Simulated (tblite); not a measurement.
**IPEA1-xTB run of C3H4O2 (2-oxetanone)**

What is the electronic atomisation energy of C3H4O2 (2-oxetanone) at IPEA1-xTB? Input form: a Python script.

The calculation is run with tblite 0.8.0.

10 further runs of the same task are left out: 10 set aside as unsound or not needed.

**Experimental background.**

CRC Handbook of Chemistry and Physics quotes, for the gas at 298.15 K: atomisation enthalpy 3803.97 kJ/mol.

NIST CCCBDB quotes, for the gas: dipole moment 4.18 D.

The runs below are set against these values where they give the same quantity.

**1. The structure to begin with**

C3H4O2 has 9 atoms, charge 0, and is taken as a singlet. SMILES: `O=C1CCO1`. The coordinates come from a PBE0-D4/def2-TZVP relaxation.

Bond lengths: O1–C2 1.183 Å, C2–C3 1.518 Å, C3–C4 1.525 Å, C2–O5 1.364 Å, C4–O5 1.455 Å, C3–H6 1.089 Å, C3–H7 1.089 Å, C4–H8 1.090 Å, C4–H9 1.090 Å. Some angles: O1–C2–C3 138.0°, O1–C2–O5 127.8°, C3–C2–O5 94.2°, C2–C3–C4 83.5°, C3–C4–O5 90.4°, C2–O5–C4 91.9°, C2–C3–H6 114.0°, C2–C3–H7 113.9°, C4–C3–H6 116.7°, C4–C3–H7 116.7°.

**2. Energy and forces at IPEA1-xTB**

File run.py:

```python
# IPEA1-xTB energy and gradient
import json
import numpy as np
from tblite.interface import Calculator
from tblite.interface import symbols_to_numbers

geometry = """
O     -0.260390     0.465310    -2.282850
C     -0.252220     0.226590    -1.124240
C      0.770770     0.020660    -0.021540
C     -0.464540    -0.184870     0.848780
O     -1.325040     0.034850    -0.303280
H      1.413500    -0.845800    -0.170900
H      1.376610     0.900810     0.189430
H     -0.610920    -1.186870     1.251040
H     -0.647770     0.569320     1.613550
"""
lines = [l.split() for l in geometry.strip().splitlines()]
symbols = [l[0] for l in lines]
numbers = np.array(symbols_to_numbers(symbols))
positions = np.array([l[1:4] for l in lines], float) / 0.52917721

calc = Calculator("IPEA1-xTB", numbers, positions, charge=0, uhf=0)
calc.set("verbosity", 0)
calc.set("accuracy", 0.1)
calc.add("spin-polarization", 1.0)
res = calc.singlepoint()

print(f"Total energy: {res.get('energy'):.8f} Eh")
eps = np.atleast_2d(res.get("orbital-energies")) * 27.211386
occ = np.atleast_2d(res.get("orbital-occupations"))
filled = occ.sum(axis=0) if eps.shape[0] == 1 else occ[0]
homo = np.nonzero(filled > 0.5)[0].max()
print("  MO   occupation   energy/eV")
for i in range(max(0, homo - 4), min(eps.shape[1], homo + 5)):
    print(f"{i + 1:4d} {filled[i]:10.4f} {eps[0, i]:12.4f}")
mu = res.get("dipole") * 2.541746
print(f"dipole: {np.linalg.norm(mu):.4f} D, components " + " ".join(f"{c:.4f}" for c in mu))
q = res.get("charges")
g = res.get("gradient")
print("atom     charge      dE/dx        dE/dy        dE/dz   (Eh/bohr)")
for i, s in enumerate(symbols):
    print(f"{s:<2}{i + 1:<3} {q[i]:9.4f} {g[i, 0]:12.7f} {g[i, 1]:12.7f} {g[i, 2]:12.7f}")
print(f"gradient norm {np.linalg.norm(g):.6f} Eh/bohr")
out = {k: np.asarray(res.get(k)).tolist() for k in ("energy", "gradient", "charges", "dipole", "orbital-energies", "orbital-occupations")}
out.update(symbols=symbols, positions=(positions * 0.529177210903).tolist())
json.dump(out, open("results.json", "w"))
```

Command:

```
$ python run.py
```

What it wrote:

```text
Total energy: -18.94503007 Eh
  MO   occupation   energy/eV
  10     1.0000     -15.0250
  11     1.0000     -14.8274
  12     1.0000     -14.1056
  13     1.0000     -13.1579
  14     1.0000     -12.2463
  15     0.0000      -6.4622
  16     0.0000      -5.7691
  17     0.0000      -4.8141
  18     0.0000      -2.8567
dipole: 4.8635 D, components 2.2153 -0.8300 4.2494
atom     charge      dE/dx        dE/dy        dE/dz   (Eh/bohr)
O 1     -0.2955   -0.0001040   -0.0003380    0.0016288
C 2      0.2452    0.0130434    0.0006295   -0.0017673
C 3     -0.0340   -0.0032593   -0.0002651    0.0008817
C 4      0.0509    0.0074972   -0.0009747    0.0054789
O 5     -0.2316   -0.0159322   -0.0001505   -0.0008553
H 6      0.0684    0.0006738   -0.0009348   -0.0026341
H 7      0.0684    0.0006199    0.0019416   -0.0020344
H 8      0.0642   -0.0012572   -0.0005223   -0.0004685
H 9      0.0642   -0.0012816    0.0006144   -0.0002298
gradient norm 0.023460 Eh/bohr
```

It took 0.18 s on 1 thread of Intel Xeon Platinum 8259CL at 2.50GHz (Skylake/Cascade Lake), shared host.

**3. The C atom: a single-point energy at IPEA1-xTB**

File geom.xyz:

```xyz
1

C      0.000000     0.000000     0.000000
```

File xtb_job.py:

```python
# IPEA1-xTB single point
import json
import numpy as np
from tblite.interface import Calculator
from tblite.interface import symbols_to_numbers

symbols = list(map(str, np.loadtxt("geom.xyz", skiprows=2, usecols=0, dtype=str, ndmin=1)))
numbers = np.array(symbols_to_numbers(symbols))
positions = np.loadtxt("geom.xyz", skiprows=2, usecols=(1, 2, 3), ndmin=2) / 0.52917721

calc = Calculator("IPEA1-xTB", numbers, positions, charge=0, uhf=2)
calc.set("verbosity", 0)
calc.set("accuracy", 0.1)
calc.add("spin-polarization", 1.0)
sp = calc.singlepoint()

print(f"total energy: {sp.get('energy') * 627.5095:.8f} kcal/mol")
eps = np.atleast_2d(sp.get("orbital-energies")) * 27.211386
occ = np.atleast_2d(sp.get("orbital-occupations"))
filled = occ.sum(axis=0) if eps.shape[0] == 1 else occ[0]
homo = np.nonzero(filled > 0.5)[0].max()
print(f"HOMO {eps[0, homo]:.4f} eV")
if homo + 1 < eps.shape[1]:
    print(f"LUMO {eps[0, homo + 1]:.4f} eV, gap {eps[0, homo + 1] - eps[0, homo]:.4f} eV")
mu = sp.get("dipole") * 2.541746
print(f"|mu|: {np.linalg.norm(mu):.4f} D, components " + " ".join(f"{c:.4f}" for c in mu))
q = sp.get("charges")
print("Charges:", " ".join(f"{s}{i + 1}={c:+.4f}" for i, (s, c) in enumerate(zip(symbols, q))))
out = {k: np.asarray(sp.get(k)).tolist() for k in ("energy", "gradient", "charges", "dipole", "orbital-energies", "orbital-occupations")}
out.update(symbols=symbols, positions=(positions * 0.529177210903).tolist())
json.dump(out, open("results.json", "w"))
```

Command:

```
$ python xtb_job.py
```

What it wrote:

```text
total energy: -1216.99320623 kcal/mol
HOMO -11.0111 eV
LUMO -4.7289 eV, gap 6.2822 eV
|mu|: 0.0000 D, components 0.0000 0.0000 0.0000
Charges: C1=+0.0000
```

Wall time 0.16 s (1 thread of Intel Xeon Platinum 8259CL at 2.50GHz (Skylake/Cascade Lake), shared host).

**4. The H atom: the energy at IPEA1-xTB**

File run.py:

```python
import json
import numpy as np
from tblite.interface import Calculator

symbols = ["H"]
numbers = np.array([1])
positions = np.array([  # bohr
    [0.000000, 0.000000, 0.000000],
])

calculator = Calculator("IPEA1-xTB", numbers, positions, charge=0, uhf=1)
calculator.set("verbosity", 0)
calculator.set("accuracy", 0.1)
calculator.add("spin-polarization", 1.0)
result = calculator.singlepoint()

print(f"Total energy: {result.get('energy') * 627.5095:.8f} kcal/mol")
eps = np.atleast_2d(result.get("orbital-energies")) * 27.211386
occ = np.atleast_2d(result.get("orbital-occupations"))
filled = occ.sum(axis=0) if eps.shape[0] == 1 else occ[0]
homo = np.nonzero(filled > 0.5)[0].max()
print("  MO   occupation   energy/eV")
for i in range(max(0, homo - 4), min(eps.shape[1], homo + 5)):
    print(f"{i + 1:4d} {filled[i]:10.4f} {eps[0, i]:12.4f}")
mu = result.get("dipole") * 2.541746
print(f"dipole: {np.linalg.norm(mu):.4f} D, components " + " ".join(f"{c:.4f}" for c in mu))
q = result.get("charges")
print("Charges:", " ".join(f"{s}{i + 1}={c:+.4f}" for i, (s, c) in enumerate(zip(symbols, q))))
out = {k: np.asarray(result.get(k)).tolist() for k in ("energy", "gradient", "charges", "dipole", "orbital-energies", "orbital-occupations")}
out.update(symbols=symbols, positions=(positions * 0.529177210903).tolist())
json.dump(out, open("results.json", "w"))
```

Run the same way, it converges to -0.42249 Eh (log not shown).

**5. The O atom: the energy at IPEA1-xTB**

File run.py:

```python
"""IPEA1-xTB single point"""
import json
import numpy as np
from tblite.interface import Calculator

symbols = ["O"]
numbers = np.array([8])
positions = np.array([  # bohr
    [0.000000, 0.000000, 0.000000],
])

calculator = Calculator("IPEA1-xTB", numbers, positions, charge=0, uhf=2)
calculator.set("verbosity", 0)
calculator.set("accuracy", 0.1)
calculator.add("spin-polarization", 1.0)
wfn = calculator.singlepoint()

print(f"total energy: {wfn.get('energy') * 27.211386:.8f} eV")
eps = np.atleast_2d(wfn.get("orbital-energies")) * 27.211386
occ = np.atleast_2d(wfn.get("orbital-occupations"))
filled = occ.sum(axis=0) if eps.shape[0] == 1 else occ[0]
homo = np.nonzero(filled > 0.5)[0].max()
print("  MO   occupation   energy/eV")
for i in range(max(0, homo - 4), min(eps.shape[1], homo + 5)):
    print(f"{i + 1:4d} {filled[i]:10.4f} {eps[0, i]:12.4f}")
mu = wfn.get("dipole") * 2.541746
print(f"Dipole moment: {np.linalg.norm(mu):.4f} D, components " + " ".join(f"{c:.4f}" for c in mu))
q = wfn.get("charges")
print("Charges:", " ".join(f"{s}{i + 1}={c:+.4f}" for i, (s, c) in enumerate(zip(symbols, q))))
out = {k: np.asarray(wfn.get(k)).tolist() for k in ("energy", "gradient", "charges", "dipole", "orbital-energies", "orbital-occupations")}
out.update(symbols=symbols, positions=(positions * 0.529177210903).tolist())
json.dump(out, open("results.json", "w"))
```

Run the same way, it converges to -4.37365 Eh (log not shown).

**6. Results**

Level: IPEA1-xTB.

| quantity | value |
| --- | --- |
| molecule: total energy | -18.94503 Eh |
| molecule: dipole moment | 4.86 D |
| molecule: HOMO energy | -12.25 eV |
| molecule: LUMO energy | -6.46 eV |
| molecule: HOMO–LUMO gap | 5.78 eV |
| molecule: largest force on an atom | 0.820 eV/Å |
| C atom: total energy | -1.93940 Eh |
| C atom: dipole moment | 0.00 D |
| C atom: HOMO energy (as the program lists it) | -11.01 eV |
| C atom: LUMO energy (as the program lists it) | -4.73 eV |
| C atom: largest force on an atom | 0.000 eV/Å |
| H atom: total energy | -0.42249 Eh |
| H atom: dipole moment | 0.00 D |
| H atom: HOMO energy (as the program lists it) | -12.47 eV |
| H atom: largest force on an atom | 0.000 eV/Å |
| O atom: total energy | -4.37365 Eh |
| O atom: dipole moment | 0.00 D |
| O atom: HOMO energy (as the program lists it) | -17.53 eV |
| O atom: LUMO energy (as the program lists it) | -8.23 eV |
| O atom: largest force on an atom | 0.000 eV/Å |
| electronic atomisation energy | 73.187 eV |

What this shows: Taking the molecule apart into free atoms costs 73.19 eV (1688 kcal/mol), before zero-point energy and without spin-orbit coupling. The largest force (molecule) is 0.82 eV/Å: the shape isn't a stationary point for this species at this level. With the thermal term of GFN1-xTB and the atoms' spin-orbit lowering this is an atomisation enthalpy of 6926 kJ/mol at 298 K; the measured one is 3804 kJ/mol (CRC Handbook of Chemistry and Physics), an error of +3122 kJ/mol. Tight-binding and semi-empirical models aren't fitted to free atoms, so this value can be far from the true one. Experiment gives 4.18 D for the dipole moment (NIST CCCBDB), so the computed value is 0.68 D (16 %) too high.
